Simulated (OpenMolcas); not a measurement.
# Ni³⁺ among point charges: CASSCF and CASPT2 levels and susceptibility

Aim: the splitting of the states of Ni³⁺ in the field of 6 point charges, its lowest levels with spin-orbit coupling and its magnetic susceptibility.

Program: OpenMolcas 26.06. Level of theory: state-averaged CASSCF and CASPT2, spin-orbit coupling by RASSI with atomic mean-field integrals. These are calculated values, not measurements, unless marked.

**1. Starting point**

- Species: Ni³⁺ (nickel, Z = 28, 25 electrons)
- Basis: ANO-RCC-VDZP [5s4p2d1f], 34 functions
- Scalar Hamiltonian: DKH2, point nucleus
- Inactive shells: 1s 2s 2p 3s 3p
- Active space: 7 electrons in 5 orbitals (3d)
- Some configurations of this space: 3d⁷
- Orbitals: optimised for each spin and parity, averaged over all roots

Outer shells as boxes (Hund's rule):

3d7
```
3d [↑↓][↑↓][↑ ][↑ ][↑ ]
```

The ion sits among 6 point charges of -1.5 e arranged as an octahedron (Oh), 2 Å from the ion.

Each step is its own input file, run in one work folder so that later steps find the files of earlier ones. Labels, J, g values, rates, χT and fits are worked out afterwards by a script from the matrices that RASSI stores. The input lists half of the charges; inversion (Group=XYZ) makes the rest.

**2. GATEWAY and SEWARD: basis and integrals**

File a.inp:

```
&GATEWAY
Coord
1

Ni 0.0 0.0 0.0
Basis=ANO-RCC-VDZP
Group=XYZ
NoMove
AngMom=0.0 0.0 0.0
AMFI
XField
3 Angstrom 0
2.000000 0.000000 0.000000 -1.500000
0.000000 2.000000 0.000000 -1.500000
0.000000 0.000000 2.000000 -1.500000
&SEWARD
```

Command:

```sh
OMP_NUM_THREADS=1 MOLCAS_MEM=1689 MOLCAS_PROJECT=a pymolcas a.inp > a.log
```

The program printed:

```text
Basis set label: NI.ANO-RCC...5S4P2D1F.

      Electronic valence basis set:
      ------------------
      Associated Effective Charge  28.000000 au
      Associated Actual Charge     28.000000 au
      Nuclear Model: Point charge

      Shell  nPrim  nBasis  Cartesian Spherical Contaminant
         s      21       5        X
         p      15       4        X
         d      10       2                 X
         f       6       1                 X
                  Relativistic Douglas-Kroll-Hess integrals:
                    - DKH order of Hamiltonian: 2
                    - DKH order of Properties : 0
                  Atomic mean-field integrals
```

**3. CASSCF: quartets of even parity, 10 roots**

File a.inp:

```
&RASSCF
FileOrb=start.orb
Symmetry=1
Spin=4
nActEl=7 0 0
Inactive=3 6
Ras2=5 0
CIRoot=10 10 1
SDav=10
CIMx=300
Iter=120 100
PrWF=0.3
OrbListing=Nothing
MaxOrb=0
>>> COPY $Project.JobIph JOB001
```

start.orb holds the contracted functions of the basis, ordered by shell, or the orbitals of the step before.

The program printed (excerpt; [...] marks lines left out):

```text
[...]
      Number of active orbitals                  5
[...]
      Spin quantum number                      1.5
[...]
      Active orbitals                            5   0
[...]
      Number of CSFs                            10
      Number of root(s) required                10
[...]
      Convergence after  9 iterations
[...]
      Natural orbitals and occupation numbers for root  1
      sym 1:   1.154227   1.845773   1.000000   1.845773   1.154227
      Natural orbitals and occupation numbers for root  2
      sym 1:   1.959851   1.959851   1.000000   1.040149   1.040149
      Natural orbitals and occupation numbers for root  3
      sym 1:   1.957363   1.042637   1.000000   1.957363   1.042637
::    RASSCF root number  1 Total energy:  -1524.10351980
::    RASSCF root number  2 Total energy:  -1524.10351980
::    RASSCF root number  3 Total energy:  -1524.10351980
[...]
::    RASSCF root number  7 Total energy:  -1524.08272495
::    RASSCF root number  8 Total energy:  -1523.99995367
::    RASSCF root number  9 Total energy:  -1523.99995367
::    RASSCF root number 10 Total energy:  -1523.99995367
```

**4. Reference wave functions, doublets of even parity, 40 roots**

File a.inp:

```
&RASSCF
FileOrb=start.orb
Symmetry=1
Spin=2
nActEl=7 0 0
Inactive=3 6
Ras2=5 0
CIRoot=40 40 1
SDav=40
CIMx=300
Iter=120 100
PrWF=0.3
OrbListing=Nothing
MaxOrb=0
>>> COPY $Project.JobIph JOB002
```

The program printed (excerpt; [...] marks lines left out):

```text
[...]
      Number of active orbitals                  5
[...]
      Spin quantum number                      0.5
[...]
      Active orbitals                            5   0
[...]
      Number of CSFs                            40
      Number of root(s) required                40
[...]
      Convergence after  7 iterations
[...]
      Natural orbitals and occupation numbers for root  1
      sym 1:   1.199569   1.766381   0.644733   1.712184   1.677133
      Natural orbitals and occupation numbers for root  2
      sym 1:   0.644733   1.670751   1.199569   1.724948   1.759999
      Natural orbitals and occupation numbers for root  3
      sym 1:   1.113628   1.554522   1.351866   1.437372   1.542612
::    RASSCF root number  1 Total energy:  -1524.00448492
::    RASSCF root number  2 Total energy:  -1524.00448492
::    RASSCF root number  3 Total energy:  -1524.00154852
[...]
::    RASSCF root number 27 Total energy:  -1523.95339676
::    RASSCF root number 28 Total energy:  -1523.95339676
::    RASSCF root number 29 Total energy:  -1523.87213045
::    RASSCF root number 30 Total energy:  -1523.87213045
```

**5. RASSI: spin-orbit coupling between the states**

File a.inp:

```
&RASSI
NrOfJobIphs=2 10 40
1 2 3 4 5 6 7 8 9 10
1 2 3 4 5 6 7 8 9 10 11 12 13 14 15 16 17 18 19 20 21 22 23 24 25 26 27
28 29 30 31 32 33 34 35 36 37 38 39 40
IphNames
JOB001
JOB002
EJob
SpinOrbit
DIPRint=1.0
SOCoupling=1000.0
Subsets=2
Property=9
'ANGMOM' 1 'ANGMOM' 2 'ANGMOM' 3 'MLTPL  1' 1 'MLTPL  1' 2 'MLTPL  1' 3
'AMFI' 1 'AMFI' 2 'AMFI' 3
SOProperty=3
'ANGMOM' 1 'ANGMOM' 2 'ANGMOM' 3
```

The program printed:

```text
SPIN-FREE ENERGIES:
  (Shifted by EMIN (a.u.) =      -1524.1035197952)

 SF State       Relative EMIN(au)   Rel lowest level(eV)    D:o, cm**(-1)      L_eff

     1             0.0000000000        0.0000000000              0.0000         3.0
     2             0.0000000000        0.0000000000              0.0000         3.0
     3             0.0000000000        0.0000000000              0.0000         3.0
     4             0.0093128755        0.2534162520           2043.9399         3.0
     5             0.0093128755        0.2534162520           2043.9399         3.0
     6             0.0093128755        0.2534162520           2043.9399         3.0
     7             0.0207948405        0.5658564378           4563.9400         3.0
    11             0.0990348733        2.6948761898          21735.6423         4.0
    12             0.0990348733        2.6948761898          21735.6423         4.0
    13             0.1019712717        2.7747796606          22380.1073         4.0
    14             0.1019712717        2.7747796606          22380.1073         4.0
    15             0.1019712717        2.7747796606          22380.1073         4.0
    16             0.1027091577        2.7948585601          22542.0545         4.1
    17             0.1027091577        2.7948585601          22542.0545         4.1
    18             0.1027091577        2.7948585601          22542.0545         4.1
    10             0.1035661229        2.8181777719          22730.1366         1.0
     8             0.1035661229        2.8181777719          22730.1366         1.0
     9             0.1035661229        2.8181777719          22730.1366         1.0
    19             0.1056232478        2.8741549931          23181.6234         4.0
    20             0.1322029135        3.5974245434          29015.1857         2.9
    21             0.1322029135        3.5974245434          29015.1857         2.9
    22             0.1322029135        3.5974245434          29015.1857         2.9
    23             0.1340895590        3.6487627813          29429.2565         5.0
    24             0.1340895590        3.6487627813          29429.2565         5.0
    25             0.1340895590        3.6487627813          29429.2565         5.0
    26             0.1362054559        3.7063392705          29893.6422         4.8
    27             0.1362054559        3.7063392705          29893.6422         4.8
    28             0.1362054559        3.7063392705          29893.6422         4.8
    29             0.1367560558        3.7213218553          30014.4849         4.9
    30             0.1367560558        3.7213218553          30014.4849         4.9
    31             0.1435438348        3.9060267333          31504.2302         4.1
    32             0.1435438348        3.9060267333          31504.2302         4.1
    33             0.1435438348        3.9060267333          31504.2302         4.1
    34             0.1479000081        4.0245642469          32460.2998         2.1
    35             0.1479000081        4.0245642469          32460.2998         2.1
    36             0.1501230357        4.0850559079          32948.1979         2.5
    37             0.1501230357        4.0850559079          32948.1979         2.5
    38             0.1501230357        4.0850559079          32948.1979         2.5
    39             0.2313893426        6.2964247749          50784.0907         3.0
    40             0.2313893426        6.2964247749          50784.0907         3.0
Eigenvalues of complex Hamiltonian:
   -----------------------------------
  (Shifted by EMIN (a.u.) =      -1524.1035197952)

 SO State       Relative EMIN(au)   Rel lowest level(eV)    D:o, cm**(-1)     J-value

     1            -0.0049865256        0.0000000000              0.0000         3.5
     2            -0.0049865256        0.0000000000              0.0000         3.5
     3            -0.0032183715        0.0481139239            388.0650         3.0
     4            -0.0032183715        0.0481139239            388.0650         3.3
     5            -0.0032183715        0.0481139239            388.0650         3.8
     6            -0.0032183715        0.0481139239            388.0650         3.5
     7            -0.0001147184        0.1325686264           1069.2381         3.2
     8            -0.0001147184        0.1325686264           1069.2381         2.9
     9            -0.0001147184        0.1325686264           1069.2381         3.3
    10            -0.0001147184        0.1325686264           1069.2381         3.0
    11             0.0020618045        0.1917948321           1546.9296         2.5
    12             0.0020618045        0.1917948321           1546.9296         2.5
    13             0.0086191856        0.3702302627           2986.1085         2.8
    14             0.0086191856        0.3702302627           2986.1085         2.8
    15             0.0088703434        0.3770646127           3041.2312         2.6
    16             0.0088703434        0.3770646127           3041.2312         3.1
    17             0.0088703434        0.3770646127           3041.2312         2.6
    18             0.0088703434        0.3770646127           3041.2312         3.1
    19             0.0108377170        0.4305995781           3473.0198         2.2
    20             0.0108377170        0.4305995781           3473.0198         1.9
    21             0.0108377170        0.4305995781           3473.0198         1.9
    22             0.0108377170        0.4305995781           3473.0198         2.2
    23             0.0110744722        0.4370420152           3524.9816         2.3
    24             0.0110744722        0.4370420152           3524.9816         2.3
    25             0.0222766499        0.7418687982           5983.5754         2.2
    26             0.0222766499        0.7418687982           5983.5754         2.1
    27             0.0222766499        0.7418687982           5983.5754         2.1
    28             0.0222766499        0.7418687982           5983.5754         2.2
    29             0.0969949165        2.7750564089          22382.3394         3.3
    30             0.0969949165        2.7750564089          22382.3394         3.3
    31             0.0969949165        2.7750564089          22382.3394         3.7
    32             0.0969949165        2.7750564089          22382.3394         3.7
    33             0.0996336798        2.8468608175          22961.4810         3.3
    34             0.0996336798        2.8468608175          22961.4810         3.3
    35             0.0996336798        2.8468608175          22961.4810         3.9
    36             0.0996336798        2.8468608175          22961.4810         3.9
    37             0.1015143034        2.8980351928          23374.2302         2.0
    38             0.1015143034        2.8980351928          23374.2302         2.0
    39             0.1016014182        2.9004057075          23393.3497         1.4
    40             0.1016014182        2.9004057075          23393.3497         2.4
    41             0.1016014182        2.9004057075          23393.3497         2.5
Weights of the five most important spin-orbit-free states for each spin-orbit state.

 SO State  Total energy (au)           Spin-free states, spin, and weights
 -------------------------------------------------------------------------------------------------------
    1        -0.004987       1 1.5  0.3247    3 1.5  0.3247    2 1.5  0.3247    5 1.5  0.0078    6 1.5  0.0078
    2        -0.004987       1 1.5  0.3247    2 1.5  0.3247    3 1.5  0.3247    4 1.5  0.0078    6 1.5  0.0078
    3        -0.003218       3 1.5  0.5184    2 1.5  0.1895    1 1.5  0.1834    5 1.5  0.0391    4 1.5  0.0389
    4        -0.003218       3 1.5  0.4271    1 1.5  0.2395    2 1.5  0.2247    4 1.5  0.0413    5 1.5  0.0328
    5        -0.003218       1 1.5  0.4315    2 1.5  0.3626    3 1.5  0.0973    6 1.5  0.0437    5 1.5  0.0340
    6        -0.003218       2 1.5  0.4116    1 1.5  0.3340    3 1.5  0.1457    6 1.5  0.0378    5 1.5  0.0352
    7        -0.000115       3 1.5  0.2984    2 1.5  0.2799    1 1.5  0.2057    6 1.5  0.0903    5 1.5  0.0722
    8        -0.000115       1 1.5  0.3645    2 1.5  0.2118    3 1.5  0.2077    5 1.5  0.0876    4 1.5  0.0826
    9        -0.000115       3 1.5  0.3165    2 1.5  0.3133    1 1.5  0.1542    6 1.5  0.0869    5 1.5  0.0639
   10        -0.000115       1 1.5  0.3210    2 1.5  0.2404    3 1.5  0.2227    4 1.5  0.0928    6 1.5  0.0619
   11         0.002062       1 1.5  0.3168    3 1.5  0.3168    2 1.5  0.3168    6 1.5  0.0162    5 1.5  0.0162
   12         0.002062       1 1.5  0.3168    2 1.5  0.3168    3 1.5  0.3168    6 1.5  0.0162    5 1.5  0.0162
```

These steps took 10 s in all on 1 thread of Arm Neoverse V1, shared host.

Spin-free states, with their symmetry labels:

```csv
state,degeneracy,E (cm-1),free-ion L (%)
4T1,3,0,F (100)
4T2,3,2044,F (100)
4A2,1,4564,F (100)
2E,2,21736,G (87)
2T2,3,22380,G (98)
2T1,3,22542,G (94)
4T1,3,22730,P (100)
2A1,1,23182,G (100)
2T1,3,29015,P (67)
2T1,3,29429,H (96)
2T2,3,29894,H (89)
2E,2,30014,H (91)
2T1,3,31504,H (66)
2E,2,32460,D (95)
2T2,3,32948,D (89)
2T1,3,50784,F (100)
2T2,3,50911,F (100)
2A2,1,51273,F (100)
2E,2,79029,D (100)
2T2,3,79115,D (100)
```

With spin-orbit coupling:

```csv
E (cm-1),Degeneracy,Label,2S+1,g
0.0,2,Γ6,4,4.85 4.85 4.85
388.1,4,Γ8,4,
1069,4,Γ8,4,
1547,2,Γ7,4,0.15 0.15 0.15
2986,2,Γ6,4,2.85 2.85 2.85
3041,4,Γ8,4,
3473,4,Γ8,4,
3525,2,Γ7,4,1.85 1.85 1.85
5984,4,Γ8,4,
22382,4,Γ8,2,
22961,4,Γ8,2,
23374,2,Γ7,4,2.63 2.63 2.63
23393,4,Γ8,4,
23586,2,Γ6,2,3.32 3.32 3.32
23710,4,Γ8,4,
23956,4,Γ8,2,
24060,2,Γ7,2,2.53 2.53 2.53
24326,2,Γ6,4,2.44 2.44 2.44
24512,2,Γ6,2,1.22 1.22 1.22
29704,4,Γ8,2,
30131,2,Γ6,2,3.69 3.69 3.69
30316,4,Γ8,2,
30608,2,Γ7,2,3.73 3.73 3.73
30786,2,Γ6,2,1.49 1.49 1.49
```

Principal g values are given for doublets only; a zero marks a field direction without first-order Zeeman splitting.

Powder χT (cm³ K/mol): 2.23 at 2 K, 2.26 at 5 K, 2.32 at 10 K, 2.42 at 20 K, 2.75 at 50 K, 3.27 at 100 K, 3.70 at 150 K, 4.01 at 200 K, 4.20 at 250 K, 4.34 at 300 K.

A ligand-field fit to the states below 45000 cm-1 gives 10Dq = 2294 cm-1, B = 1409 cm-1 and C = 5211 cm-1 (C/B = 3.70), with a deviation of 94 cm-1.

**6. CASPT2: IPEA 0.25, imaginary shift 0.1 (closed shells correlated: 3s 3p)**

File a.inp:

```
>>> COPY JOB001 $Project.JobIph
&CASPT2
Multistate=10 1 2 3 4 5 6 7 8 9 10
NoMult
Frozen=2 3
IPEA=0.25
Imaginary=0.1
MaxIter=60
WThr=0.0 0.3 0.05
PrWF=0.5
NoMix
>>> COPY JOB002 $Project.JobIph
&CASPT2
Multistate=40 1 2 3 4 5 6 7 8 9 10 11 12 13 14 15 16 17 18 19 20 21 22
23 24 25 26 27 28 29 30 31 32 33 34 35 36 37 38 39 40
NoMult
Frozen=2 3
IPEA=0.25
Imaginary=0.1
MaxIter=60
WThr=0.0 0.3 0.05
PrWF=0.5
NoMix
```

The program printed (excerpt; [...] marks lines left out):

```text
[...]
      Active orbitals                            5   0
[...]
      E2 (Variational):          -0.3692836200
      Total energy:           -1524.4728034152
[...]
::    CASPT2 Root  1     Total energy:  -1524.47280342
::    CASPT2 Root  2     Total energy:  -1524.47096099
[...]
::    CASPT2 Root 27     Total energy:  -1524.33721328
::    CASPT2 Root 28     Total energy:  -1524.33720447
::    CASPT2 Root 29     Total energy:  -1524.26333109
::    CASPT2 Root 30     Total energy:  -1524.26339733
```

This run took 3.1 s in all on 1 thread of Arm Neoverse V1, shared host.

SS-CASPT2: lowest energy less the reference's lowest, -0.3681 hartree; reference weights 0.946 to 0.954.

Spin-free states, with their symmetry labels:

```csv
state,degeneracy,E (cm-1),free-ion L (%)
4T1,3,0,F (100)
4T2,3,2374,F (100)
4A2,1,5642,F (100)
2E,2,20052,G (87)
4T1,3,20109,P (100)
2T2,3,20356,G (98)
2T1,3,20555,G (94)
2A1,1,21208,G (100)
2T1,3,24699,P (67)
2T1,3,27770,H (96)
2T2,3,28018,H (89)
2E,2,28573,H (91)
2E,2,28619,D (95)
2T2,3,29493,D (89)
2T1,3,29515,H (66)
2T1,3,45710,F (100)
2T2,3,45848,F (100)
2A2,1,46247,F (100)
2T2,3,71045,D (100)
2E,2,71127,D (100)
```

With spin-orbit coupling:

```tsv
E (cm-1)	Degeneracy	Label	2S+1	g
0	2	Γ6	4	4.82 4.82 4.82
410	4	Γ8	4	
1130	4	Γ8	4	
1560	2	Γ7	4	0.03 0.03 0.03
3300	2	Γ6	4	2.82 2.82 2.82
3400	4	Γ8	4	
3740	4	Γ8	4	
3830	2	Γ7	4	2.03 2.03 2.03
6970	4	Γ8	4	
20540	4	Γ8	2	
20750	2	Γ7	4	2.65 2.65 2.65
20780	4	Γ8	4	
21000	4	Γ8	4	
21050	4	Γ8	2	
21550	2	Γ6	2	3.12 3.12 3.12
21710	2	Γ6	4	2.83 2.83 2.83
22010	4	Γ8	2	
22030	2	Γ7	2	2.56 2.56 2.56
22520	2	Γ6	2	1.45 1.45 1.45
25630	4	Γ8	2	
26480	2	Γ6	2	1.43 1.43 1.43
28530	2	Γ6	2	3.65 3.65 3.65
28700	4	Γ8	2	
28730	2	Γ7	2	3.73 3.73 3.73
```

Powder χT (cm³ K/mol): 2.20 at 2 K, 2.23 at 5 K, 2.28 at 10 K, 2.38 at 20 K, 2.68 at 50 K, 3.17 at 100 K, 3.59 at 150 K, 3.89 at 200 K, 4.09 at 250 K, 4.22 at 300 K.

A ligand-field fit to the states below 45000 cm-1 gives 10Dq = 2648 cm-1, B = 1214 cm-1 and C = 4772 cm-1 (C/B = 3.93), with a deviation of 678 cm-1.

**7. The methods side by side**

A. CASSCF
B. SS-CASPT2, IPEA 0.25, imaginary shift 0.1 (closed shells correlated: 3s 3p)

```csv
method,ground state,first state of that spin (cm-1),first gap with spin-orbit (cm-1),χT at 300 K
A,4T1,4T2 2044,388.1,4.34
B,4T1,4T2 2374,412.8,4.22
```

**8. Summary of results**

| quantity | value |
| --- | --- |
| method | SS-CASPT2, IPEA 0.25, imaginary shift 0.1 (closed shells correlated: 3s 3p) |
| spin-free ground state | 4T1, 3-fold in its orbital part |
| first state of the same spin within the active space | 4T2 at 2370 cm⁻¹ |
| lowest level | 2-fold Γ6, g = 4.82, 4.82, 4.82 |
| next level | 412.8 cm⁻¹ |
| χT at 300 K | 4.22 cm³ K/mol |
| effective moment at 300 K | 5.81 μB |

Cost by method:

```csv
method,time of its own steps,time with the reference
A. CASSCF,10 s,10 s
"B. SS-CASPT2, IPEA 0.25, imaginary shift 0.1, +3s 3p",3.1 s,13 s
```

Times are of one thread on a shared host.

The spin-free ground state (4T1) comes to 100 % from free-ion F terms and keeps the highest spin of the shell. χT at 300 K is 4.22, against 1.88 cm³ K/mol for the spin alone, so orbital moment adds to it. An active space of the d shell alone favours high spin; real ions in strong fields can be low spin. A ligand-field fit to the states below 45000 cm-1 gives 10Dq = 2648 cm-1, B = 1214 cm-1 and C = 4772 cm-1 (C/B = 3.93), with a deviation of 678 cm-1. CASPT2 does not keep the components of a term degenerate, and the means are used. The field of point charges can differ much from that of real complexes. With metal d orbitals alone active, the gaps between spin states are rough; where two lie within a few thousand cm-1, their order is open. This is an electrostatic model: the charges have no orbitals.
